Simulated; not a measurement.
**Mg (P6_3/mmc): relaxations under a series of pressures from a Python script**

How does Mg (P6_3/mmc) give way under pressure? A script is to give relaxations under a series of pressures; the system is Mg (P6_3/mmc).

Program: an electronic-structure code, driven from Python. Level of theory: DFT PBE, plane waves, PAW. These are calculated values, not measurements.

## (1) The structure

Symmetry: P6_3/mmc, No. 194, hexagonal system. Conventional cell: a = 3.177 Å, b = 3.177 Å, c = 10.319 Å, α = 90.00°, β = 90.00°, γ = 120.00°. Mg (site symmetry -3m) has 12 Mg at 3.17 to 3.18 Å in its first shell of neighbours. Mg (site symmetry -6m2) has 12 Mg at 3.17 to 3.18 Å in its first shell of neighbours.

The script holds or builds the structure itself.

## (2) Script

compress_mg.py reads:

```python
# -*- coding: utf-8 -*-
"""Cell of Mg under pressure."""

import warnings

import dft as az
import numpy as np

KSPACING = 0.29
XC = "pbe"
FILLING = "fermi_dirac"
SMEARING_WIDTH = 0.05

def edges_and_angles(cell):
    cell = np.asarray(cell)
    a, b, c = np.linalg.norm(cell, axis=1)
    cosines = cell[1] @ cell[2] / (b * c), cell[0] @ cell[2] / (a * c), cell[0] @ cell[1] / (a * b)
    return (a, b, c, *np.degrees(np.arccos(cosines)))


def main():
    warnings.simplefilter("ignore", az.DeckWarning)

    mg = (
        az.Lattice.from_parameters(3.176826, 3.176826, 10.318862, alpha=90.0, beta=90.0, gamma=120.0)
        .atom("Mg", (0.0, 0.0, 0.0))
        .atom("Mg", (1 / 3, 2 / 3, 0.25))
        .atom("Mg", (0.0, 0.0, 0.5))
        .atom("Mg", (2 / 3, 1 / 3, 0.75))
    )

    calc = (
        mg.calculation()
        .kpoints(spacing=KSPACING)
        .functional(XC)
        .occupations(FILLING, width=SMEARING_WIDTH)
    )

    # H = F + PV, with 1 GPa A^3 = 1/160.21766 eV
    rows = []
    for pressure in [-2, 0, 2, 5, 10]:
        out = calc.relax(cell=True, pressure=pressure, force_tolerance=0.005, max_steps=40).run(threads=1, pin="off")
        cell = out.lattice.cell_ang
        n_atoms = len(out.lattice.sites)
        volume = abs(np.linalg.det(cell)) / n_atoms
        enthalpy = out.report["free_energy_ev"] / n_atoms + pressure * volume / 160.21766
        rows.append((pressure, volume, enthalpy, *edges_and_angles(cell)))
        print(f"{pressure} GPa done: {volume:.4f} A^3/atom")

    print(" P (GPa)  V (A^3/atom)  H (eV/atom)     a       b       c")
    for row in rows:
        print("{:8.1f} {:12.4f} {:14.5f} {:7.4f} {:7.4f} {:7.4f}".format(*row[:6]))
    p, v = np.array([row[0] for row in rows], float), np.array([row[1] for row in rows])
    print("mean bulk modulus between rows (GPa):", np.round(-np.diff(p) / np.diff(np.log(v)), 1))


if __name__ == "__main__":
    main()
```

## (3) What the engine is handed

The engine receives this input (first run):

```yaml
crystal:
  lattice:
    a: 3.176826
    b: 3.176826
    c: 10.318862
    alpha: 90.0
    beta: 90.0
    gamma: 120.0
  atoms:
    - { symbol: Mg, position: [0.0, 0.0, 0.0] }
    - { symbol: Mg, position: [0.3333333333333333, 0.6666666666666666, 0.25] }
    - { symbol: Mg, position: [0.0, 0.0, 0.5] }
    - { symbol: Mg, position: [0.6666666666666666, 0.3333333333333333, 0.75] }
kpoints:
  mp_grid:
    kspacing: 0.29
hamiltonian:
  xc: pbe
scf:
  occupations:
    method: fermi_dirac
    width: 0.05
relax:
  f_tol: 0.005
  max_steps: 40
  cell:
    p_target: -2.0
```

## (4) The run

On the command line:

```bash
> python compress_mg.py
```

The program printed:

```text
-2 GPa done: 24.5348 A^3/atom
0 GPa done: 23.0393 A^3/atom
2 GPa done: 21.9086 A^3/atom
5 GPa done: 20.6082 A^3/atom
10 GPa done: 19.0292 A^3/atom
 P (GPa)  V (A^3/atom)  H (eV/atom)     a       b       c
    -2.0      24.5348    -1924.10885  3.2736  3.2736 10.5747
     0.0      23.0393    -1923.81239  3.2057  3.2057 10.3553
     2.0      21.9086    -1923.53211  3.1519  3.1519 10.1860
     5.0      20.6082    -1923.13460  3.0888  3.0888  9.9768
    10.0      19.0292    -1922.51756  3.0067  3.0067  9.7223
mean bulk modulus between rows (GPa): [31.8 39.7 49.  62.7]
```

It took 60 s on 1 thread of Arm Neoverse N1, shared host; peak memory 0.41 GiB.

## (5) The runs side by side

One row for each of the 5 runs:

| run | pressure asked (GPa) | energy from run 2 (meV/atom) | final volume (Å³/atom) | pressure (GPa) | SCF cycles in all | CPU time (s) |
| --- | --- | --- | --- | --- | --- | --- |
| 1 | -2 | 9.81 | 24.53 | -2.00 | 23 | 13 |
| 2 | 0 | 0.00 | 23.04 | 0.00 | 18 | 11 |
| 3 | 2 | 6.80 | 21.91 | 2.01 | 15 | 8.4 |
| 4 | 5 | 34.66 | 20.61 | 5.00 | 23 | 13 |
| 5 | 10 | 107.12 | 19.03 | 9.99 | 23 | 13 |

Energies are free energies F = E - TS of the smeared occupations. 

## (6) How the relaxation of run 1 went

Relaxation path:

```csv
step,energy from step 1 (eV/cell),largest force component (eV/Å),pressure (GPa),volume (Å³)
1,0.0000,0.0000,0.81,90.19
2,0.0156,0.0000,-1.50,96.45
3,0.0315,0.0000,-1.94,97.93
4,0.0340,0.0000,-2.00,98.14
5,0.0339,0.0000,-2.00,98.14
```

Step 1 is the start. Step 5 repeats the geometry before it on a plane-wave basis chosen anew for that cell, so its energy need not be comparable with the rows above.

«Before» is this run's own start.

|  | before | after | change |
| --- | --- | --- | --- |
| a (Å) | 3.177 | 3.274 | +3.0 % |
| b (Å) | 3.177 | 3.274 | +3.0 % |
| c (Å) | 10.319 | 10.575 | +2.5 % |
| volume (Å³/atom) | 22.55 | 24.53 | +8.8 % |
| shortest distance (Å) | 3.165 | 3.250 | +2.7 % |
| space group (0.01 Å) | P6_3/mmc | P6_3/mmc | same |

The run keeps the 24 symmetry operations of the start, so it could not have lowered the symmetry.

Under a set pressure the enthalpy E + pV is minimised, so E itself may rise.

## (7) The relaxation of run 5, step by step

Relaxation path:

| step | energy from step 1 (eV/cell) | largest force component (eV/Å) | pressure (GPa) | volume (Å³) |
| --- | --- | --- | --- | --- |
| 1 | 0.0000 | 0.0000 | 0.81 | 90.19 |
| 2 | 0.3133 | 0.0000 | 8.28 | 78.04 |
| 3 | 0.4496 | 0.0000 | 10.39 | 75.69 |
| 4 | 0.4226 | 0.0000 | 9.99 | 76.12 |
| 5 | 0.4231 | 0.0000 | 9.99 | 76.12 |

Step 1 is the start. Step 5 repeats the geometry before it on a plane-wave basis chosen anew for that cell, so its energy need not be comparable with the rows above.

«Before» is this run's own start.

|  | before | after | change |
| --- | --- | --- | --- |
| a (Å) | 3.177 | 3.007 | -5.4 % |
| b (Å) | 3.177 | 3.007 | -5.4 % |
| c (Å) | 10.319 | 9.722 | -5.8 % |
| volume (Å³/atom) | 22.55 | 19.03 | -15.6 % |
| shortest distance (Å) | 3.165 | 2.987 | -5.6 % |
| space group (0.01 Å) | P6_3/mmc | P6_3/mmc | same |

Forces and stress were held to the start's 24 operations: a distortion of lower symmetry was not tested.

Under a set pressure the enthalpy E + pV is minimised, so E itself may rise.

## (8) Summary of results

| quantity | value |
| --- | --- |
| bulk modulus between neighbouring pressures | 31.8 to 62.7 GPa |
| runs compared | 5 |
| range of energy | 107.12 meV/atom |

What this shows: The crystal stiffens as it is compressed. The volume falls from 24.53 Å³ an atom at -2 GPa to 19.03 at 10 GPa, by 22.4 %. Between -2 and 0 GPa, -V dP/dV is about 32 GPa, a mean over that step. In run 1, over 3 moves the cell grew by 8.8 % in volume under the -2 GPa asked, and the space group stayed P6_3/mmc. In run 5, the volume shrank by 15.6 % over 3 moves under the 10 GPa asked, and the space group stayed P6_3/mmc. At a fixed pressure a relaxation lowers the enthalpy F + PV, while F alone can rise. The mesh is modest for a metal, so energies can be off by several to tens of meV an atom and pressures by half a GPa or more; differences at equal mesh fare better. Symmetry holds the cell in this phase, so another phase that may be stable under pressure is not reached. Whether this is the phase that is stable at ambient conditions was not tested.
